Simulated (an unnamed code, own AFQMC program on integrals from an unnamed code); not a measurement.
# RuN2+ (doublet): quantum Monte Carlo beside coupled cluster at scale of all distances = 1.757, def2-SVP

How near does AFQMC come to the top of the ladder for RuN2+ (doublet)?

Method: def2-SVP, frozen cores; program: unnamed code, Gaussian basis, and an in-house AFQMC program on its integrals; all values are calculated.

To be run: CCSD(T) on UHF; CCSDT(Q) on UHF; PBE (unrestricted); r2SCAN (unrestricted); PBE0 (unrestricted); B3LYP (unrestricted); B2PLYP (unrestricted); Phaseless AFQMC, single-determinant trial on UHF; CCSD(T) on ROHF; Phaseless AFQMC, CISD trial on ROHF; Phaseless AFQMC, single-determinant trial on ROHF.

9 further runs of the same task are left out: 1 for a known fault of the program, 8 that didn't finish. Runs told in other sessions of the task aren't counted.

### 1 The system

The geometry derives from a PBE0/def2-TZVP stationary point (not a proven minimum). All distances are scaled together. No spin-orbit coupling is included. Elements past krypton take def2 core potentials.

3 atoms, charge 1, spin multiplicity 2.

Atoms are counted from 1 here; the program's logs count them from 0.

No contacts short enough for the rule that draws bonds.

Coordinates:

```xyz
3
charge 1, multiplicity 2
Ru    0.0000    0.0000    2.9153
N     0.0000    0.0000   -0.4950
N     0.0000    0.0000   -2.4203
```

### 2 CCSD(T) on UHF

in.yaml

```yaml
crystal:
  periodic: [false, false, false]
  atoms:
    - {symbol: Ru, position_ang: [0.000000, 0.000000, 2.915332]}
    - {symbol: N, position_ang: [0.000000, 0.000000, -0.495005]}
    - {symbol: N, position_ang: [0.000000, 0.000000, -2.420326]}
basis:
  gaussian: {orbitals: def2-SVP}
total_charge: 1
magnetization: {spin_polarized: true, initial_magnetization: 1}
correlation: {method: ccsd_t, electrons: outside_noble_gas, hamiltonian_folder: ham}
```

On the command line:

```sh
dft run in.yaml --threads 1 --pin off --events-out ev --progress --plain --max-ram 24576MiB --backend cuda --devices 0, --max-vram 18GiB
```

Standard output, shortened:

```text
Functional definition: HF
  name "HF"
  cite "Fock, Z. Phys. 61, 126 (1930) doi:10.1007/BF01340294"
  parent pbe
[...]
614 factors; integrals over basis functions are off by at most 1.0e-3 eV
[...]
mean field -5509.83100812 eV, -202.4825548509 hartree, gradient 2.1e-10 eV, S^2 4.452310; 110 other end points of the search recorded, 0 dependent functions left out
determinant -5509.83100812 eV, -202.4825548509 hartree, with singles and doubles -5518.40832722 eV, -202.7977655138 hartree
determinant -5509.82816203 eV, -202.4824502589 hartree, with singles and doubles -5518.40757647 eV, -202.7977379241 hartree
determinant -5509.82375482 eV, -202.4822882971 hartree, with singles and doubles -5518.40403580 eV, -202.7976078070 hartree
determinant -5509.81392317 eV, -202.4819269903 hartree, with singles and doubles -5518.39803290 eV, -202.7973872045 hartree
determinant -5509.80893863 eV, -202.4817438122 hartree, with singles and doubles -5518.39912739 eV, -202.7974274265 hartree
determinant -5509.80335746 eV, -202.4815387080 hartree, with singles and doubles -5518.38573202 eV, -202.7969351555 hartree
determinant -5509.80061581 eV, -202.4814379540 hartree, with singles and doubles -5518.41374111 eV, -202.7979644708 hartree
determinant -5509.80016079 eV, -202.4814212325 hartree, with singles and doubles -5518.39246989 eV, -202.7971827677 hartree
determinant -5509.79773831 eV, -202.4813322078 hartree, with singles and doubles -5518.38138323 eV, -202.7967753404 hartree
[...]
determinant -5509.69487157 eV, -202.4775519249 hartree, with singles and doubles -5518.50833293 eV, -202.8014406559 hartree
determinant -5509.68705544 eV, -202.4772646872 hartree, with singles and doubles -5518.50520437 eV, -202.8013256835 hartree
determinant -5509.47418993 eV, -202.4694420243 hartree, with singles and doubles -5518.32699326 eV, -202.7947765458 hartree
determinant -5509.46539495 eV, -202.4691188147 hartree, with singles and doubles -5518.29935835 eV, -202.7937609817 hartree
determinant -5509.45924500 eV, -202.4688928080 hartree, with singles and doubles -5518.29418949 eV, -202.7935710297 hartree
determinant -5509.45915816 eV, -202.4688896169 hartree, with singles and doubles -5518.29406015 eV, -202.7935662765 hartree
determinant -5509.39689672 eV, -202.4666015512 hartree, with singles and doubles -5518.29314011 eV, -202.7935324654 hartree
determinant -5509.21908336 eV, -202.4600670307 hartree, with singles and doubles -5518.37443114 eV, -202.7965198558 hartree
6 core orbitals not correlated: weight in the atoms' cores, before any rotation towards them, 0.999 or more for the frozen orbitals, at most 0.000 for the correlated occupied ones
reference -5509.80061581 eV, -202.4814379540 hartree; 9, 8 occupied and 44, 45 virtual orbitals, 614 factors
second order -6.95563205 eV of doubles, -0.00000000 eV of singles
cycle   1  -8.82699944 eV  change    2.7e-6 eV  update   6.9e-6
perturbative correction -0.54999234 eV, -0.0202118459 hartree
WARN: the results are in doubt because among natural orbitals the method converges to other amplitudes
Total energy: -5519.17760760 eV, -202.8260360463 hartree
In doubt: among natural orbitals the method converges to other amplitudes
```

Run time: 59 s. Hardware: 1 × NVIDIA H100 80GB HBM3 with 1 thread of AMD EPYC 7R13 (Zen 3), shared host; peak host memory 1.7 GiB.

From the report: ⟨S²⟩ of the determinant 4.488 (pure doublet: 0.75); correlation -9.3770 eV; T1 0.038; largest double amplitude 0.27. The determinant of CCSD(T) (⟨S²⟩ 4.49) is far from a pure spin state, so its energy mixes those of several spin states; high orders of coupled cluster remove much of that, low ones don't. Mind the lines of doubt at the end of the log.

This run also writes the integrals to the folder ham.

### 3 CCSDT(Q) on UHF

Edit in.yaml of step 2 so:

```diff
@@ -10,2 +10,2 @@
 magnetization: {spin_polarized: true, initial_magnetization: 1}
-correlation: {method: ccsd_t, electrons: outside_noble_gas, hamiltonian_folder: ham}
+correlation: {method: ccsdt_q, electrons: outside_noble_gas}
```

The command is unchanged.

Standard output, shortened:

```text
Functional definition: HF
  name "HF"
  cite "Fock, Z. Phys. 61, 126 (1930) doi:10.1007/BF01340294"
  parent pbe
[...]
1043 factors; integrals over basis functions are off by at most 1.6e-7 eV
[...]
mean field -5509.83109068 eV, -202.4825578847 hartree, gradient 1.6e-10 eV, S^2 4.452309; 112 other end points of the search recorded, 0 dependent functions left out
determinant -5509.83109068 eV, -202.4825578847 hartree, with singles and doubles -5518.40840443 eV, -202.7977683512 hartree
determinant -5509.82824689 eV, -202.4824533776 hartree, with singles and doubles -5518.40765678 eV, -202.7977408755 hartree
determinant -5509.82383704 eV, -202.4822913186 hartree, with singles and doubles -5518.40411277 eV, -202.7976106356 hartree
determinant -5509.82079871 eV, -202.4821796620 hartree, with singles and doubles -5518.40561528 eV, -202.7976658520 hartree
[...]
determinant -5509.39299007 eV, -202.4664579843 hartree, with singles and doubles -5518.28826387 eV, -202.7933532669 hartree
determinant -5509.21915488 eV, -202.4600696590 hartree, with singles and doubles -5518.37450461 eV, -202.7965225559 hartree
6 core orbitals not correlated: weight in the atoms' cores, before any rotation towards them, 0.999 or more for the frozen orbitals, at most 0.000 for the correlated occupied ones
reference -5509.80069916 eV, -202.4814410170 hartree; 9, 8 occupied and 44, 45 virtual orbitals, 1043 factors
second order -6.95564344 eV of doubles, -0.00000000 eV of singles
cycle   1  -7.78813846 eV  change   -8.3e-1 eV  update   8.2e-2
[...]
cycle  26  -9.71602352 eV  change   -3.2e-7 eV  update   2.0e-6
perturbative correction -0.07697674 eV, -0.0028288429 hartree
WARN: the results are in doubt because among natural orbitals full CI differs from the method by +0.173 eV
Total energy: -5519.59369941 eV, -202.8413271384 hartree
In doubt: among natural orbitals full CI differs from the method by +0.173 eV
```

It took 76 s on 1 × NVIDIA H100 80GB HBM3 with 1 thread of AMD EPYC 7R13 (Zen 3), shared host; peak host memory 1.7 GiB.

From the report: ⟨S²⟩ of the determinant 4.488 (pure doublet: 0.75); correlation -9.7930 eV; T1 0.058; largest double amplitude 0.53. The determinant of CCSDT(Q) (⟨S²⟩ 4.49) is far from a pure spin state, so its energy mixes those of several spin states; high orders of coupled cluster remove much of that, low ones don't. Mind the lines of doubt at the end of the log.

### 4 PBE (unrestricted)

Edit in.yaml of step 3 so:

```diff
@@ -10,2 +10,3 @@
 magnetization: {spin_polarized: true, initial_magnetization: 1}
-correlation: {method: ccsdt_q, electrons: outside_noble_gas}
+hamiltonian: {xc: {name: PBE}}
+output: {orbitals: {seedname: orbitals}}
```

On the command line:

```sh
dft run in.yaml --threads 1 --pin off --events-out ev --progress --plain --max-ram 8192MiB --backend cpu
```

Standard output, shortened:

```text
Functional definition: PBE
  name "PBE"
  cite "Perdew, Burke & Ernzerhof, Phys. Rev. Lett. 77, 3865 (1996) doi:10.1103/PhysRevLett.77.3865"
  parent pbe
[...]
643 factors; their error is unknown
[...]
mean field -5537.06294452 eV, -203.4833100550 hartree, gradient 2.2e-6 eV, S^2 3.557188; 41 other end points of the search recorded, 0 dependent functions left out
reference -5537.06299289 eV, -203.4833118324 hartree; 15, 14 occupied and 44, 45 virtual orbitals, 643 factors
Total energy: -5537.06299289 eV, -203.4833118324 hartree
```

It took 3.6 min on 1 thread of AMD EPYC 7R13 (Zen 3), shared host; peak memory 1.7 GiB.

From the report: ⟨S²⟩ of the determinant 3.557 (pure doublet: 0.75). The determinant of PBE (⟨S²⟩ 3.56) is far from a pure spin state, so its energy mixes those of several spin states; that is harmless only where they are near-degenerate.

### 5 r2SCAN (unrestricted)

Edit in.yaml of step 4 so:

```diff
@@ -10,3 +10,2 @@
 magnetization: {spin_polarized: true, initial_magnetization: 1}
-hamiltonian: {xc: {name: PBE}}
-output: {orbitals: {seedname: orbitals}}
+hamiltonian: {xc: {name: r2SCAN}}
```

Same command.

Standard output:

```text
Functional definition: r2SCAN
  name "r2SCAN"
  cite "Furness, Kaplan, Ning, Perdew & Sun, J. Phys. Chem. Lett. 11, 8208 (2020) doi:10.1021/acs.jpclett.0c02405"
  cite "Furness, Kaplan, Ning, Perdew & Sun, J. Phys. Chem. Lett. 11, 9248 (2020) doi:10.1021/acs.jpclett.0c03077"
  parent r2scan
  parameter k0 = 0.174
  parameter k1 = 0.065
  parameter a1 = 4.9479
  exchange = r2scan_x(k0 = k0, k1 = k1, a1 = a1)
  correlation = r2scan_c
643 factors; their error is unknown
mean field evaluation 1: about -5521.3537 eV, gradient 5.7e1 eV
mean field evaluation 2: about -5388.4916 eV, gradient 1.3e2 eV
mean field evaluation 4: about -5164.2168 eV, gradient 1.5e2 eV
mean field evaluation 8: about -5538.0130 eV, gradient 3.6e0 eV
mean field evaluation 16: about -5539.5648 eV, gradient 7.3e-1 eV
mean field evaluation 32: about -5539.5526 eV, gradient 2.4e0 eV
mean field evaluation 64: about -5531.8365 eV, gradient 3.0e1 eV
mean field evaluation 96: about -5515.2864 eV, gradient 3.5e1 eV
mean field evaluation 128: about -5539.5747 eV, gradient 1.8e-3 eV
mean field evaluation 160: about -5539.5781 eV, gradient 2.3e-4 eV
mean field evaluation 192: about -5526.0508 eV, gradient 3.8e1 eV
mean field evaluation 224: about -5539.5737 eV, gradient 8.3e-3 eV
mean field evaluation 256: about -5538.9895 eV, gradient 2.0e-1 eV
mean field evaluation 288: about -5521.3052 eV, gradient 4.0e1 eV
mean field evaluation 320: about -5539.5220 eV, gradient 3.8e-1 eV
mean field evaluation 352: about -5539.5531 eV, gradient 3.0e-3 eV
mean field evaluation 384: about -5539.5478 eV, gradient 7.1e-1 eV
mean field evaluation 416: about -5538.2672 eV, gradient 4.3e0 eV
mean field evaluation 448: about -5539.3949 eV, gradient 9.6e-5 eV
mean field evaluation 480: about -5539.4051 eV, gradient 3.0e-1 eV
mean field evaluation 512: about -5521.3537 eV, gradient 5.7e1 eV
mean field evaluation 544: about -5539.5852 eV, gradient 3.9e-1 eV
mean field evaluation 576: about -5537.2862 eV, gradient 7.2e-4 eV
mean field evaluation 608: about -5539.5709 eV, gradient 1.1e-6 eV
mean field evaluation 640: about -5538.9967 eV, gradient 7.4e0 eV
mean field evaluation 672: about -5539.5243 eV, gradient 4.3e-1 eV
mean field evaluation 704: about -5539.5649 eV, gradient 1.0e-2 eV
mean field evaluation 736: about -5539.5530 eV, gradient 3.6e-1 eV
mean field evaluation 768: about -5538.5909 eV, gradient 1.3e0 eV
mean field evaluation 800: about -5539.5699 eV, gradient 1.5e-2 eV
mean field evaluation 832: about -5538.4747 eV, gradient 3.1e-2 eV
mean field evaluation 864: about -5538.1211 eV, gradient 1.3e0 eV
Error: SIGTERM received: run cancelled behind 887 evaluations of the mean field
```

Run time: 5 min. Hardware: 1 thread of AMD EPYC 7R13 (Zen 3), shared host.

The run was cut at its time limit; it gives no energy for the table.

### 6 PBE0 (unrestricted)

Edit in.yaml of step 5 so:

```diff
@@ -10,2 +10,3 @@
 magnetization: {spin_polarized: true, initial_magnetization: 1}
-hamiltonian: {xc: {name: r2SCAN}}
+hamiltonian: {xc: {name: PBE0}}
+output: {orbitals: {seedname: orbitals}}
```

Launched as before.

Standard output, shortened:

```text
Functional definition: PBE0
  name "PBE0"
  cite "Adamo & Barone, J. Chem. Phys. 110, 6158 (1999) doi:10.1063/1.478522"
  cite "Perdew, Burke & Ernzerhof, Phys. Rev. Lett. 77, 3865 (1996) doi:10.1103/PhysRevLett.77.3865"
  parent pbe
[...]
614 factors; integrals over basis functions are off by at most 1.0e-3 eV
[...]
mean field -5536.55710428 eV, -203.4647207692 hartree, gradient 1.0e-5 eV, S^2 3.768804; 30 other end points of the search recorded, 0 dependent functions left out
reference -5536.55713916 eV, -203.4647220511 hartree; 15, 14 occupied and 44, 45 virtual orbitals, 614 factors
Total energy: -5536.55713916 eV, -203.4647220511 hartree
```

Run time: 93 s. Hardware: 1 thread of AMD EPYC 7R13 (Zen 3), shared host; peak memory 1.7 GiB.

From the report: ⟨S²⟩ of the determinant 3.769 (pure doublet: 0.75). The determinant of PBE0 (⟨S²⟩ 3.77) is far from a pure spin state, so its energy mixes those of several spin states; that is harmless only where they are near-degenerate.

### 7 B3LYP (unrestricted)

Edit in.yaml of step 6 so:

```diff
@@ -10,3 +10,2 @@
 magnetization: {spin_polarized: true, initial_magnetization: 1}
-hamiltonian: {xc: {name: PBE0}}
-output: {orbitals: {seedname: orbitals}}
+hamiltonian: {xc: {name: B3LYP}}
```

The command is unchanged.

Standard output, shortened:

```text
Functional definition: B3LYP
  name "B3LYP"
  cite "Stephens, Devlin, Chabalowski & Frisch, J. Phys. Chem. 98, 11623 (1994) doi:10.1021/j100096a001"
  cite "Becke, Phys. Rev. A 38, 3098 (1988) doi:10.1103/PhysRevA.38.3098"
  cite "Lee, Yang & Parr, Phys. Rev. B 37, 785 (1988) doi:10.1103/PhysRevB.37.785"
  cite "Vosko, Wilk & Nusair, Can. J. Phys. 58, 1200 (1980) doi:10.1139/p80-159"
[...]
614 factors; integrals over basis functions are off by at most 1.0e-3 eV
[...]
mean field -5541.14098182 eV, -203.6331751617 hartree, gradient 5.4e-6 eV, S^2 3.775383; 35 other end points of the search recorded, 0 dependent functions left out
reference -5541.14121588 eV, -203.6331837632 hartree; 15, 14 occupied and 44, 45 virtual orbitals, 614 factors
Total energy: -5541.14121588 eV, -203.6331837632 hartree
```

It took 1.9 min on 1 thread of AMD EPYC 7R13 (Zen 3), shared host; peak memory 1.7 GiB.

From the report: ⟨S²⟩ of the determinant 3.775 (pure doublet: 0.75). The determinant of B3LYP (⟨S²⟩ 3.78) is far from a pure spin state, so its energy mixes those of several spin states; that is harmless only where they are near-degenerate.

### 8 B2PLYP (unrestricted)

Edit in.yaml of step 7 so:

```diff
@@ -10,2 +10,3 @@
 magnetization: {spin_polarized: true, initial_magnetization: 1}
-hamiltonian: {xc: {name: B3LYP}}
+hamiltonian: {xc: {name: B2PLYP}}
+correlation: {electrons: outside_noble_gas}
```

Launched as before.

Standard output, shortened:

```text
Functional definition: B2PLYP
  name "B2PLYP"
  cite "Grimme, J. Chem. Phys. 124, 034108 (2006) doi:10.1063/1.2148954"
  cite "Becke, Phys. Rev. A 38, 3098 (1988) doi:10.1103/PhysRevA.38.3098"
  cite "Lee, Yang & Parr, Phys. Rev. B 37, 785 (1988) doi:10.1103/PhysRevB.37.785"
[...]
614 factors; integrals over basis functions are off by at most 1.0e-3 eV
[...]
mean field -5529.62103244 eV, -203.2098248305 hartree, gradient 1.2e-9 eV, S^2 4.160536; 40 other end points of the search recorded, 0 dependent functions left out
6 core orbitals not correlated: weight in the atoms' cores, before any rotation towards them, 1.000 or more for the frozen orbitals, at most 0.000 for the correlated occupied ones
reference -5529.62117819 eV, -203.2098301866 hartree; 9, 8 occupied and 44, 45 virtual orbitals, 614 factors
second order -8.98964485 eV of doubles, -0.00000000 eV of singles
Total energy: -5532.04838230 eV, -203.2990282925 hartree
```

Run time: 4.3 min. Hardware: 1 thread of AMD EPYC 7R13 (Zen 3), shared host; peak memory 1.7 GiB.

From the report: ⟨S²⟩ of the determinant 4.161 (pure doublet: 0.75). The determinant of B2PLYP (⟨S²⟩ 4.16) is far from a pure spin state, so its energy mixes those of several spin states; that is harmless only where they are near-degenerate.

### 9 Phaseless AFQMC, single-determinant trial on UHF

It reads the integrals that the CCSD(T) run on this determinant wrote.

On the command line:

```sh
afqmc ham --method phaseless --trial hf --walkers 4000 --populations 20 --least-time 40 --time-step 0.005 --steps-per-block 20 --equilibration-blocks 160 --max-blocks 4000 --target-error 0.00245 --factor-cut 1e-05 --start spin_pure --seed 9907 --taylor-order 6
```

Standard output:

```text
orbitals 53  electrons 9 8  factors 395 of 614
reference energy -202.48143795 Eh
CCSD correlation -0.32438557 Eh in 31 cycles, weight of the determinant in the CISD state 0.6657
energy of the start -202.478635 Eh
 block  time / (1/Eh)  mean weight  energy / Eh
     1     0.100  1.0010  -202.573970
     2     0.200  1.0022  -202.638732
     3     0.300  1.0018  -202.683599
     4     0.400  1.0015  -202.717809
     5     0.500  1.0017  -202.739123
     6     0.600  1.0016  -202.758122
     7     0.700  1.0014  -202.770068
     8     0.800  1.0010  -202.777911
     9     0.900  1.0009  -202.785583
    10     1.000  1.0005  -202.789289
    13     1.300  1.0003  -202.803061
    19     1.900  1.0001  -202.811280
    25     2.500  1.0000  -202.810680
    31     3.100  1.0001  -202.810847
    37     3.700  0.9997  -202.809583
    43     4.300  0.9996  -202.810373
    49     4.900  1.0002  -202.806725
    55     5.500  1.0000  -202.798668
    61     6.100  0.9995  -202.801673
    67     6.700  0.9995  -202.801925
    73     7.300  1.0001  -202.806043
    79     7.900  0.9992  -202.799765
    85     8.500  1.0003  -202.806259
    91     9.100  1.0005  -202.800407
    97     9.700  0.9996  -202.799031
   103    10.300  1.0004  -202.804262
   109    10.900  1.0002  -202.802418
   115    11.500  1.0002  -202.801837
   121    12.100  1.0005  -202.799867
   127    12.700  1.0004  -202.795125
   133    13.300  0.9995  -202.798594
   139    13.900  0.9999  -202.804046
   145    14.500  1.0005  -202.803655
   151    15.100  0.9995  -202.798496
   157    15.700  0.9999  -202.802849
   163    16.300  0.9999  -202.797372
   169    16.900  1.0001  -202.806355
   175    17.500  1.0000  -202.805521
   181    18.100  1.0004  -202.803436
   187    18.700  1.0001  -202.803100
   193    19.300  0.9997  -202.804718
   199    19.900  1.0000  -202.802700
   205    20.500  1.0005  -202.803028
   211    21.100  1.0003  -202.793632
   217    21.700  1.0004  -202.800759
   223    22.300  1.0006  -202.798242
   229    22.900  0.9994  -202.802021
   235    23.500  1.0001  -202.801776
error from the spread of 20 populations
energy -202.801486 +/- 0.001301 Eh
```

Energy -5518.5096 ± 0.0354 eV. Caveats: constraint bias not in the error; other amplitudes.

### 10 CCSD(T) on ROHF

Edit in.yaml of step 8 so:

```diff
@@ -9,4 +9,3 @@
 total_charge: 1
-magnetization: {spin_polarized: true, initial_magnetization: 1}
-hamiltonian: {xc: {name: B2PLYP}}
-correlation: {electrons: outside_noble_gas}
+magnetization: {spin_polarized: false, initial_magnetization: 1}
+correlation: {method: ccsd_t, electrons: outside_noble_gas, hamiltonian_folder: ham}
```

On the command line:

```sh
dft run in.yaml --threads 1 --pin off --events-out ev --progress --plain --max-ram 24576MiB --backend cuda --devices 0, --max-vram 18GiB
```

Standard output, shortened:

```text
Functional definition: HF
  name "HF"
  cite "Fock, Z. Phys. 61, 126 (1930) doi:10.1007/BF01340294"
  parent pbe
[...]
614 factors; integrals over basis functions are off by at most 1.0e-3 eV
[...]
mean field -5501.12027856 eV, -202.1624414440 hartree, gradient 4.0e-10 eV, S^2 0.750000; 78 other end points of the search recorded, 0 dependent functions left out
[...]
determinant -5501.12027856 eV, -202.1624414440 hartree, with singles and doubles -5512.59472399 eV, -202.5841195356 hartree
determinant -5501.11966202 eV, -202.1624187866 hartree, with singles and doubles -5512.59319736 eV, -202.5840634331 hartree
determinant -5501.08838568 eV, -202.1612694020 hartree, with singles and doubles -5512.58360530 eV, -202.5837109315 hartree
determinant -5501.06632941 eV, -202.1604588493 hartree, with singles and doubles -5512.55131760 eV, -202.5825243805 hartree
[...]
determinant -5497.82384524 eV, -202.0412997537 hartree, with singles and doubles -5514.50049124 eV, -202.6541551902 hartree
determinant -5497.82384524 eV, -202.0412997537 hartree, with singles and doubles -5516.63462479 eV, -202.7325831519 hartree
unrestricted determinant -5509.83100812 eV, -202.4825548509 hartree, S^2 4.4523
6 core orbitals not correlated: weight in the atoms' cores, before any rotation towards them, 1.000 or more for the frozen orbitals, at most 0.000 for the correlated occupied ones
reference -5497.82384524 eV, -202.0412997537 hartree; 9, 8 occupied and 44, 45 virtual orbitals, 614 factors
second order -24.18346254 eV of doubles, -0.00197180 eV of singles
cycle   1  -18.81077993 eV  change   -3.7e-7 eV  update   5.8e-6
cycle   2  -18.81077020 eV  change    9.7e-6 eV  update   5.8e-6
perturbative correction -1.05451199 eV, -0.0387526010 hartree
WARN: the results are in doubt because among natural orbitals the method converges to other amplitudes
Total energy: -5517.68912743 eV, -202.7713354090 hartree
In doubt: among natural orbitals the method converges to other amplitudes
```

Run time: 66 s. Hardware: 1 × NVIDIA H100 80GB HBM3 with 1 thread of AMD EPYC 7R13 (Zen 3), shared host; peak host memory 1.7 GiB.

From the report: correlation -19.8653 eV; T1 0.191; largest double amplitude 0.19. The program marks this result as in doubt; its last lines say why.

This run also writes the integrals to the folder ham.

(Part 1 of 2 ends here.)
